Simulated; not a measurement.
# Ti: relaxing cell and atoms and phonons, part 2 of 2

The task, for Ti: 2 runs in a chain (relaxing cell and atoms and phonons).

DFT LDA, scalar-relativistic, plane waves, PAW. The steps go on from the part before.

## (3) Phonons: mesh 16×16×12

It takes the final geometry of step 2.

Input file input.yaml:

```yaml
crystal:
  lattice:
    - [2.8638383358, 0.0, 0.0]
    - [-1.4319191679, 2.4801567511, 0.0]
    - [0.0, 0.0, 4.5332036095]
  atoms:
    - { symbol: Ti, position: [0.3333333333, 0.6666666667, 0.25] }
    - { symbol: Ti, position: [0.6666666667, 0.3333333333, 0.75] }
scf:
  occupations: { method: gaussian, width: 0.1 }
output:
  forces: true
  stress: true
  eigenvalues: true
hamiltonian:
  xc: lda
kpoints:
  mp_grid: { grid: [16, 16, 12] }
phonons:
  method: dfpt
  qmesh: [4, 4, 3]
  thermal_expansion: {}
```

Started as:

```console
dft run input.yaml --threads 4 --pin off --max-ram 8192MiB --backend cpu --events-out ev --progress --plain --runs-dir out
```

What it wrote:

```text
Warning: RAYON_NUM_THREADS=4 ignored (pool sized by the plan → 4); use --threads N
Engine: dft, x86_64-unknown-linux-gnu
Pseudopotentials: kind: paw
Pseudopotential: Ti, paw, valence charge 12, recommended cutoff 420 eV (normal), Ti.paw
Functional definition: SPW92
  exchange = slater_x
  correlation = pw_c
Crystal: 2 atoms, lattice volume = 32.198 Å³
Basis set: ecut = 487.2 eV, 773 PW (Γ), exchange–correlation on 48×48×72 points (8 copies of the dense FFT grid, shifted against one another)
Bands: 16, of which v1, the nominal top of the filled ones, is band 12 counted from 1 (11 counted from 0)
Symmetry: 24 space group operations
Space group: P63/mmc (ITA 194), of the structure as read, at distance tolerance 3.2e-5 Å
k-points: 210 of 3072
Non-local potential: Ti, projectors of the file, l = 0: 3, l = 1: 2, l = 2: 3, l = 3: 1
PAW form: soft (Blöchl's): semilocal exchange-correlation on the pseudo side does not see the compensation charge
PAW frozen core: Ti, regenerated for the run's functional, and the local potential with it (the file was generated under x = pbe(κ = 0.804, μ = 0.2195149727645171), c = pbe(β = 0.06672455060314922))
PAW one-centre angular grid: Ti, 590 points (default); XC on 64 Gauss nodes
Initial density: superposition of atomic densities (neutral atoms: chi_scale 0, normalization atom), corrected by the library's trained network
Initial wavefunctions: pseudopotential atomic-orbital guess
Functional: x = slater, c = lda
SCF iter   1: F=—  HF=-4900.610990 eV  |F-HF|=—  |Δ(HF+E_count)|=         —  Δρ=7.11e-3  dr2=7.20e-3  ethr=1.77e-3  ⟨swp⟩=3.8  Hψ=13779  notcnv=0
preconditioner: auto → none  [metal: Δε(μ)=0.006 eV  Ē_g=2.993 eV  σ=0.100 eV  W_gap=0.04  n_scr=8 (ndim 8)  ℏωp=18.5 eV  f_vac=0.000  D(μ)=1.84/eV (n_scr^D=22)  sad-step TF]
SCF iter   2: F=—  HF=-4900.608990 eV  |F-HF|=—  |Δ(HF+E_count)|=   2.00e-3  Δρ=3.41e-3  dr2=1.52e-3  ethr=3.00e-5  ⟨swp⟩=1.0  Hψ=5059  notcnv=0
SCF iter   3: F=—  HF=-4900.608761 eV  |F-HF|=—  |Δ(HF+E_count)|=   2.29e-4  Δρ=4.31e-4  dr2=2.09e-5  ethr=6.31e-6  ⟨swp⟩=2.5  Hψ=4979  notcnv=0
SCF iter   4: F=—  HF=-4900.608765 eV  |F-HF|=—  |Δ(HF+E_count)|=   3.91e-6  Δρ=6.94e-5  dr2=1.35e-6  ethr=8.70e-8  ⟨swp⟩=2.4  Hψ=4929  notcnv=0
SCF iter   5: F=—  HF=-4900.608765 eV  |F-HF|=—  |Δ(HF+E_count)|=   4.66e-7  Δρ=8.03e-6  dr2=1.37e-8  ethr=5.63e-9  ⟨swp⟩=3.0  Hψ=6137  notcnv=0
SCF iter   6: F=—  HF=-4900.608765 eV  |F-HF|=—  |Δ(HF+E_count)|=   1.74e-8  Δρ=5.57e-7  dr2=4.80e-11  ethr=5.70e-11  ⟨swp⟩=2.1  Hψ=4348  notcnv=0
SCF iter   7: F=-4900.608765 eV  HF=-4900.608765 eV  |F-HF|=9.09e-13  |Δ(HF+E_count)|=  2.46e-11  Δρ=6.68e-8  dr2=3.65e-13  ethr=1.00e-12  ⟨swp⟩=4.9  Hψ=12452  notcnv=0
SCF 1 converged in 7 iterations: F = -4900.608765 eV  dr2 = 3.65e-13
relax step   1: F+E_penalty+E_count = -4900.60876511 eV  Δ(F+E_penalty+E_count) = +0.000e0 eV  max|allowed force component| = 2.220e-16 eV/Å  Δτ_max = 0.0000 Å  (7 SCF iters, accepted)
SCF converged after 7 iterations
Free energy (F): -4900.608765 eV
Harris-Foulkes:  -4900.608765 eV  (|F-HF|=9.09e-13)
Internal energy: -4900.599212 eV  (E = F + TS)
E sigma→0 (E₀):  -4900.603988 eV
Entropy (-TS):   -0.009553 eV (-4.777 meV/atom)
Fermi energy:    14.301957 eV
--- Per-component energies (eV) ---
  E_band       = -285.638681
  E_kinetic    = 548.313216
  E_local      = -1549.889915  (includes V_loc(G=0)·N_el)
  E_nonlocal   = 24.420521
  E_hartree    = 640.167730
  E_xc         = -194.354224
  E_vxc        = -244.632186  (∫ρ·V_xc dr)
  E_paw        = -1998.502291  (= ΣΔE_a)
  E_vpaw       = -344.185960  (= ΣTr[D̂ρ^β])
  E_aug_tail   = 0.000197  (compensation charges beyond the density's cutoff)
  E_ewald      = -2371.406345
  E_core_change = 0.651901  (= ΣΔE_core)
  E_smearing   = -0.009553  (= −TS)
  E_closure    = -0.000000  (closes the sum)
  Σ components = -4900.608765   (vs F -4900.608765, Δ=0.00e0)
--- Forces (eV/Å), atoms counted from 1 ---
  atom   1  Ti    -0.00000000     0.00000000     0.00000000
  atom   2  Ti     0.00000000    -0.00000000     0.00000000
  max |Σ_I F_I| component: 0.00e0 eV/Å
--- Stress (GPa, compression-positive) ---
        0.017281       0.000000       0.000000
        0.000000       0.017281       0.000000
        0.000000       0.000000      -0.038932
  P = ⅓ Tr σ = -0.0015 GPa (-0.015 kbar)
--- Band table (eV; the first three rows and the last of 210) ---
  k-point 0: bands = ["-41.8297", "-41.6330", "-18.8465", "-18.0126", "-18.0126", "-17.9130", "-17.8818", "-17.8818", "8.0254", "11.4304", "15.0800", "15.0800", "15.2268", "15.3944", "15.6400", "15.6400"]
  k-point 1: bands = ["-41.8264", "-41.6364", "-18.8314", "-18.0104", "-18.0104", "-17.9297", "-17.8840", "-17.8840", "8.0888", "11.4132", "15.0447", "15.0447", "15.1908", "15.2702", "15.6028", "15.6028"]
  k-point 2: bands = ["-41.8167", "-41.6464", "-18.7867", "-18.0039", "-18.0039", "-17.9786", "-17.8906", "-17.8906", "8.2762", "11.3468", "14.9646", "14.9725", "14.9725", "15.0868", "15.5021", "15.5021"]
  k-point 209: bands = ["-41.6164", "-41.6164", "-18.6125", "-18.6125", "-18.3617", "-18.3617", "-18.0414", "-18.0414", "12.7751", "12.7751", "13.2796", "13.2796", "14.1387", "14.1387", "16.0713", "16.0713"]
── thermal expansion: 5 new cells, 5 in all ──
thermal expansion: relaxation of cell 2
thermal expansion: relaxation of cell 3
thermal expansion: relaxation of cell 4
thermal expansion: relaxation of cell 5
── thermal expansion: 3 new cells, 8 in all ──
thermal expansion: relaxation of cell 6
thermal expansion: lower-state search of cell 6
thermal expansion: electrons of cell 6
thermal expansion: phonons of cell 6
thermal expansion: relaxation of cell 7
thermal expansion: relaxation of cell 8
thermal expansion: electrons of cell 1
thermal expansion: electrons of cell 2
thermal expansion: electrons of cell 3
thermal expansion: electrons of cell 4
thermal expansion: electrons of cell 5
thermal expansion: electrons of cell 7
thermal expansion: electrons of cell 8
thermal expansion: phonons of cell 7
thermal expansion: phonons of cell 8
── thermal expansion: 8 new cells, 16 in all ──
thermal expansion: relaxation of cell 9
thermal expansion: relaxation of cell 10
thermal expansion: relaxation of cell 11
thermal expansion: relaxation of cell 12
thermal expansion: relaxation of cell 13
thermal expansion: relaxation of cell 14
thermal expansion: relaxation of cell 15
thermal expansion: relaxation of cell 16
thermal expansion: electrons of cell 9
thermal expansion: electrons of cell 10
thermal expansion: electrons of cell 11
thermal expansion: electrons of cell 12
thermal expansion: electrons of cell 13
thermal expansion: electrons of cell 14
thermal expansion: electrons of cell 15
thermal expansion: electrons of cell 16
thermal expansion: phonons of cell 9
thermal expansion: phonons of cell 10
thermal expansion: phonons of cell 11
--- Relaxed structure (1 steps of the walk, 1 accepted, 0 SCFs on fresh bases) ---
  F+E_penalty+E_count = -4900.60876511 eV   max|allowed force component| = 2.220e-16 eV/Å
  atoms:
    - { symbol: Ti, position: [0.3333333333333333, 0.6666666666666666, 0.24999999999999997] }
    - { symbol: Ti, position: [0.6666666666666666, 0.3333333333333333, 0.75] }
--- Thermal expansion: 16 cells in 3 rounds, 0 GPa ---
  no lower state was reached at cell 6
  without vibrations: a 2.86434, b 2.86434, c 4.53107 Å, V 32.1944 Å³, B 126.89 GPa
  at 0 K: a 2.86658, b 2.86658, c 4.53868 Å, V 32.2989 Å³, B 125.41 GPa
  zero-point expansion: a +0.078, b +0.078, c +0.168, V +0.324 %
      T/K        a/Å        b/Å        c/Å       V/Å³ | expansion of a, b, c, V (1e-6/K)   | that of V in the mean from 25 °C | C_P, C_V (J/mol K of the cell) | B_T, B_S (GPa)
     0.00    2.86658    2.86658    4.53868    32.2989 |    0.00    0.00    0.00    0.00 |   13.40 |     0.000     0.000 |   125.41   125.41
    90.00    2.86734    2.86734    4.53765    32.3088 |    6.39    6.39   -2.76   10.02 |   17.72 |    26.425    26.404 |   125.05   125.15
   180.00    2.86930    2.86930    4.53750    32.3519 |    8.33    8.33    1.39   18.05 |   19.97 |    42.273    42.132 |   123.89   124.31
   270.00    2.87155    2.87155    4.53841    32.4092 |    9.01    9.01    2.83   20.84 |   21.11 |    47.364    47.083 |   122.56   123.29
   298.15    2.87229    2.87229    4.53879    32.4284 |    9.17    9.17    3.03   21.37 |       - |    48.283    47.958 |   122.13   122.96
   350.00    2.87367    2.87367    4.53953    32.4651 |    9.45    9.45    3.26   22.15 |   21.79 |    49.593    49.186 |   121.33   122.34
   440.00    2.87618    2.87618    4.54089    32.5315 |    9.92    9.92    3.36   23.20 |   22.40 |    51.215    50.659 |   119.91   121.23
   530.00    2.87881    2.87881    4.54225    32.6007 |   10.39   10.39    3.28   24.07 |   22.92 |    52.426    51.711 |   118.46   120.10
   620.00    2.88157    2.88157    4.54356    32.6727 |   10.90   10.90    3.09   24.89 |   23.40 |    53.442    52.558 |   116.99   118.96
   710.00    2.88447    2.88447    4.54477    32.7471 |   11.45   11.45    2.80   25.71 |   23.86 |    54.372    53.303 |   115.50   117.82
   800.00    2.88752    2.88752    4.54584    32.8242 |   12.07   12.07    2.42   26.56 |   24.32 |    55.281    54.010 |   113.99   116.67
   890.00    2.89075    2.89075    4.54673    32.9041 |   12.77   12.77    1.92   27.45 |   24.78 |    56.213    54.719 |   112.45   115.52
   980.00    2.89417    2.89417    4.54739    32.9869 |   13.57   13.57    1.27   28.41 |   25.26 |    57.199    55.457 |   110.88   114.36
  1000.00    2.89496    2.89496    4.54750    33.0057 |   13.77   13.77    1.09   28.63 |   25.37 |    57.428    55.627 |   110.53   114.10
  stiffness (GPa) against the strains that keep the symmetry, 3 along the crystal's axis
    without vibrations: C11 + C12 284.87, C13 91.30, C33 208.33
  the static fit leaves 0.000 meV an atom of the energies and, of the stresses, 0.000 GPa of each cell's largest along a strain (root mean squares over the cells), whose Pulay part it has at -0.008 GPa
  vibrations' free energy: its fit passes through its cells
  the electrons' free energy at temperature is in it; its fit leaves 0.0020 meV an atom at the most
  free energies summed between the sampled wave vectors
  estimated error of the fitted expansion in any direction: up to 3.476e-6/K, at 1000 K (an estimate, not a bound: it was exceeded on models of known expansion)
  by sums over the sampled wave vectors an expansion of the volume parts by up to 0.81e-6/K
  by a static energy of one degree less an expansion of the volume parts by up to 0.01e-6/K
```

It took 25 min on 4 threads of Intel Xeon 6975P-C (Granite Rapids), shared host; peak memory 5 GiB.

## (4) Summary of results

The summary covers parts 1 to 2.

```
step  volume (Å³/atom)  pressure (GPa)  energy (eV)  gap on the mesh (eV)   time
   2             16.10             0.0    -4900.603                  0.00  7.9 s
```

| quantity | value |
| --- | --- |
| relaxed cell, step 2 | a = 2.864 Å, b = 2.864 Å, c = 4.533 Å, α = 90.00°, β = 90.00°, γ = 120.00° |

In words: Measured lattice constant a of Ti: 2.9536 Å (298 K; “Impact of oxygen ordering on titanium lattice parameters”, 2024, arxiv:2402.07147). This calculation gives 2.864 Å (-3.0 %). 4 values of this kind are on record (2.9536 to 2.9646 Å); this one was drawn at random, colder ones first, those with a stated uncertainty first. Measured lattice constant c of Ti: 4.685 Å (298 K; “Impact of oxygen ordering on titanium lattice parameters”, 2024, arxiv:2402.07147). This calculation gives 4.533 Å (-3.2 %). 4 values of this kind are on record (4.685 to 4.7036 Å); this one was drawn at random, colder ones first, those with a stated uncertainty first. That is the cell relaxed with LDA, without thermal expansion or zero-point motion.
